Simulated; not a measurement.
**Ta: stress in a strained cell**

Aim: deform Ta (zz strain of +1 %) and compute stress, forces and field gradients with LAPW, PAW and all-electron datasets made for the crystal.

Computed with an electronic-structure code (DFT PBEsol, scalar-relativistic, unless a step's input says otherwise).

**1. The structure to begin with**

It takes space group Im-3m (No. 229, cubic). The conventional cell has a = 3.303 Å, b = 3.303 Å, c = 3.303 Å, α = 90.00°, β = 90.00°, γ = 90.00°. Ta (site symmetry m-3m) is surrounded by 8 Ta at 2.86 Å.

Structure file:

```cif
data_structure
_symmetry_space_group_name_H-M 'P 1'
_symmetry_Int_Tables_number 1
_cell_length_a 2.8601
_cell_length_b 2.8601
_cell_length_c 2.8601
_cell_angle_alpha 109.471
_cell_angle_beta 109.471
_cell_angle_gamma 109.471
_cell_volume 18.01
loop_
_atom_site_label
_atom_site_type_symbol
_atom_site_fract_x
_atom_site_fract_y
_atom_site_fract_z
_atom_site_occupancy
Ta1 Ta 0.00000 0.00000 0.00000 1
```

**2. The deformed structure**

Space group Im-3m before, I4/mmm after.

**3. Full-potential LAPW**

File input.yaml:

```yaml
crystal:
  lattice:
    - [-1.65128, 1.65128, 1.6677928]
    - [1.65128, -1.65128, 1.6677928]
    - [1.65128, 1.65128, -1.6677928]
  atoms:
    - { symbol: Ta, position: [0.0, 0.0, 0.0] }
kpoints:
  mp_grid: { grid: [17, 17, 17] }
  band_path:
    path:
      - [0.0, 0.0, 0.0]
      - [0.0, 0.0, 0.5]
      - [0.25, 0.25, 0.25]
      - [0.0, 0.5, 0.0]
      - [0.0, 0.0, 0.0]
      - [0.5, 0.5, -0.5]
      - [0.4950740124, 0.5049259876, -0.4950740124]
      - [-0.4950740124, 0.4950740124, 0.4950740124]
      - [0.0, 0.0, 0.0]
    npoints: 5
scf:
  occupations: { method: fermi_dirac, width: 0.08 }
hamiltonian:
  xc: pbesol
  pseudopotentials: { kind: all_electron, lapw: { basis_error: 0.0005 } }
output:
  forces: true
  stress: true
  eigenvalues: true
```

Run with:

```console
$ dft run input.yaml --threads 1 --pin off --max-ram 3072MiB --backend cpu --events-out ev --progress --plain --runs-dir out
```

Standard output, shortened:

```text
LAPW: plane waves up to 8.580 Å⁻¹, error target 5.0e-4 eV per atom; small_component_spin mean_spin; Ta in spheres of 1.435 Å, 43 of its electrons in bands, Dirac shells []
[...]
Pseudopotentials: kind: all_electron
Pseudopotential: Ta, LAPW, valence charge 43, Koelling and Harmon's equation, gaussian nucleus
Functional definition: PBEsol
[...]
Crystal: 1 atoms, lattice volume = 18.190 Å³
Basis set: ecut = 280.4937280321038 eV, 201 PW (Γ), exchange–correlation at level 2
Bands: 26, of which v1, the nominal top of the filled ones, is band 22 counted from 1 (21 counted from 0)
Symmetry: 16 space group operations
Space group: I4/mmm (ITA 139), of the structure as read, at distance tolerance 2.6e-5 Å
k-points: 405 of 4913
[...]
SCF iter   1: F=—  HF=-424443.539999 eV  |F-HF|=—  |Δ(HF+E_count)|=         —  Δρ=2.61e-2  dr2=8.17e-2  ethr=1.89e-4  ⟨swp⟩=2.9  Hψ=65113  notcnv=0
[...]
the basis was enlarged: its passes take 889.4 KiB over the memory plan, 1 of 1 planned eigensolver slots
[...]
SCF iter   8: F=-424443.382309 eV  HF=-424443.382309 eV  |F-HF|=2.15e-9  |Δ(HF+E_count)|=   1.53e-8  Δρ=6.13e-6  dr2=2.45e-9  ethr=7.93e-10  ⟨swp⟩=2.0  Hψ=31512  notcnv=0
[...]
NSCF: frozen V_eff on 41 k-points
SCF converged after 8 iterations
Free energy (F): -424443.382309 eV
[...]
E sigma→0 (E₀):  -424443.368385 eV
Entropy (-TS):   -0.027849 eV (-27.849 meV/atom)
Fermi energy:    24.372909 eV
[...]
--- Forces (eV/Å), atoms counted from 1 ---
  atom   1  Ta    -0.00000000     0.00000000     0.00000000
[...]
--- Stress (GPa, compression-positive) ---
       -5.396044       0.000000       0.000000
        0.000000      -5.396044       0.000000
        0.000000       0.000000      -6.403084
  P = ⅓ Tr σ = -5.7317 GPa (-57.317 kbar)
--- Band table (eV; the first three rows and the last of 405) ---
  k-point 0: bands = ["-369.6202", "-369.6200", "-369.6200", "-191.4068", "-191.4057", "-191.3885", "-191.3879", "-191.3879", "-42.7171", "-8.6717", "-8.6701", "-8.6701", "5.5051", "5.5051", "5.5052", "5.5527", "5.5551", "5.5551", "5.6061", "16.4964", "25.0451", "25.0451", "25.1682", [...]
[...]
```

It took 56 s on 1 thread of Arm Neoverse V2, shared host; peak memory 0.69 GiB.

Result: pressure -5.73 GPa; no gap.

**4. PAW with frozen cores**

File input.yaml:

```yaml
crystal:
  lattice:
    - [-1.65128, 1.65128, 1.6677928]
    - [1.65128, -1.65128, 1.6677928]
    - [1.65128, 1.65128, -1.6677928]
  atoms:
    - { symbol: Ta, position: [0.0, 0.0, 0.0] }
kpoints:
  mp_grid: { grid: [17, 17, 17] }
scf:
  occupations: { method: fermi_dirac, width: 0.08 }
hamiltonian:
  xc: pbesol
  pseudopotentials: { kind: paw }
output:
  forces: true
  stress: true
  eigenvalues: true
  efg: { contact_densities: true }
```

Run with:

```console
$ dft run input.yaml --threads 1 --pin off --max-ram 3072MiB --backend cpu --events-out ev --progress --plain --runs-dir out
```

Standard output, shortened:

```text
Ta: output.efg is read without spin–orbit coupling, which moves field gradients at and beside such atoms by some per cent and up to a factor of two; PAW files take it under magnetization.noncollinear and magnetization.spin_orbit
[...]
Pseudopotentials: kind: paw
Pseudopotential: Ta, paw, valence charge 13, recommended cutoff 420 eV (normal)
[... 1 set-up line as earlier in the session ...]
[...]
Crystal: 1 atoms, lattice volume = 18.190 Å³
Basis set: ecut = 420 eV, 369 PW (Γ), exchange–correlation on 40×40×40 points (8 copies of the dense FFT grid, shifted against one another)
Bands: 11, of which v1, the nominal top of the filled ones, is band 7 counted from 1 (6 counted from 0)
[... 2 set-up lines as earlier in the session ...]
k-points: 405 of 4913
[...]
SCF converged after 6 iterations
Free energy (F): -9806.503785 eV
[...]
E sigma→0 (E₀):  -9806.489881 eV
Entropy (-TS):   -0.027807 eV (-27.807 meV/atom)
Fermi energy:    18.267070 eV
[...]
--- Forces (eV/Å), atoms counted from 1 ---
  atom   1  Ta    -0.00000000     0.00000000     0.00000000
[...]
--- Stress (GPa, compression-positive) ---
       -5.342666       0.000000       0.000000
        0.000000      -5.342666      -0.000000
        0.000000       0.000000      -6.347858
  P = ⅓ Tr σ = -5.6777 GPa (-56.777 kbar)
--- PAW observables at the nuclei: V_zz in 10²¹ V/m², potentials from the cell's mean, atoms counted from 1 ---
  atom   1  Ta V_zz =    +0.735277   η = 0.0000   by run symmetry: allowed
            electrostatic potential = -14501.318930 V   contact ρ = 8144251.088704 e/Å³
--- Band table (eV; the first three rows and the last of 405) ---
  k-point 0: bands = ["-48.8059", "-14.7615", "-14.7598", "-14.7598", "10.3918", "18.9439", "18.9439", "19.0671", "22.1324", "22.3028", "32.7453"]
[...]
```

Wall time 4.8 s (1 thread of Arm Neoverse V2, shared host); peak memory 0.39 GiB.

Read from it: pressure -5.68 GPa; no gap; Vzz Ta 0.74 (η = 0.00) (10²¹ V/m²).

**5. Datasets made for this crystal**

Edit input.yaml of step 4 so:

```diff
@@ -13,3 +13,3 @@
   xc: pbesol
-  pseudopotentials: { kind: paw }
+  pseudopotentials: { kind: all_electron, datasets: crystal }
 output:
```

Run with:

```console
$ dft run input.yaml --threads 1 --pin off --max-ram 3072MiB --backend cpu --events-out ev --progress --plain --runs-dir out
```

Standard output, shortened:

```text
[...]
Ta: output.efg is read without spin–orbit coupling, which moves field gradients at and beside such atoms by some per cent and up to a factor of two; PAW files take it under magnetization.noncollinear and magnetization.spin_orbit
[...]
[... 1 set-up line as earlier in the session ...]
Pseudopotential: Ta, paw, valence charge 27, recommended cutoff 240 eV (normal), Koelling and Harmon's equation, gaussian nucleus
[... 1 set-up line as earlier in the session ...]
[...]
Crystal: 1 atoms, lattice volume = 18.190 Å³
Basis set: ecut = 240 eV, 141 PW (Γ), exchange–correlation on 30×30×30 points (8 copies of the dense FFT grid, shifted against one another)
Bands: 11, of which v1, the nominal top of the filled ones, is band 7 counted from 1 (6 counted from 0)
[... 2 set-up lines as earlier in the session ...]
k-points: 405 of 4913
[...]
Fermi energy:    24.372929 eV
[...]
  The terms above E_closure are by the made datasets' own strengths, without shells solved beside the bands.
--- Forces (eV/Å), atoms counted from 1 ---
  atom   1  Ta     0.00000000    -0.00000000    -0.00000000
[...]
--- Stress (GPa, compression-positive) ---
       -5.395372       0.000000       0.000000
        0.000000      -5.395372       0.000000
        0.000000       0.000000      -6.402107
  P = ⅓ Tr σ = -5.7310 GPa (-57.310 kbar)
  It holds what live shells' own plane waves past their cutoff add
--- PAW observables at the nuclei: V_zz in 10²¹ V/m², potentials from the cell's mean, atoms counted from 1 ---
  atom   1  Ta V_zz =    +0.706534   η = 0.0000   by run symmetry: allowed
            electrostatic potential = -14498.503815 V   contact ρ = 8140272.941391 e/Å³
--- Band table (eV; the first three rows and the last of 405) ---
  k-point 0: bands = ["-42.7170", "-8.6717", "-8.6700", "-8.6700", "16.4964", "25.0452", "25.0452", "25.1683", "28.2335"]
[...]
```

Wall time 30 s (1 thread of Arm Neoverse V2, shared host); peak memory 0.81 GiB.

Result: pressure -5.73 GPa; no gap; Vzz Ta 0.71 (η = 0.00) (10²¹ V/m²).

**6. Side by side**

Stress (GPa, compression positive):

| method | xx | yy | zz | yz | xz | xy |
| --- | --- | --- | --- | --- | --- | --- |
| LAPW | -5.40 | -5.40 | -6.40 | 0.00 | 0.00 | 0.00 |
| PAW | -5.34 | -5.34 | -6.35 | 0.00 | 0.00 | 0.00 |
| crystal datasets | -5.40 | -5.40 | -6.40 | 0.00 | 0.00 | 0.00 |

| method | pressure (GPa) | Vzz Ta (10²¹ V/m²) | SCF cycles, all passes |
| --- | --- | --- | --- |
| LAPW | -5.73 | – | 8 |
| PAW | -5.68 | 0.74 | 6 |
| crystal datasets | -5.73 | 0.71 | 7 |

**7. Results**

| quantity | value |
| --- | --- |
| pressure | LAPW -5.73, PAW -5.68, crystal datasets -5.73 GPa |
| largest shear or deviatoric stress (LAPW) | 0.67 GPa |

What this shows: The largest part of the stress beyond the pressure is 0.67 GPa in size, in the zz component. No run of the undeformed cell stands beside it, so the pressure holds what the given cell had before the change. PAW: stress within 0.06 GPa of LAPW. Crystal datasets: stress within 0.01 GPa of LAPW. Spin-orbit coupling is left out, though the cell holds Ta; in elements this heavy it can shift bands and gaps by tenths of an eV.
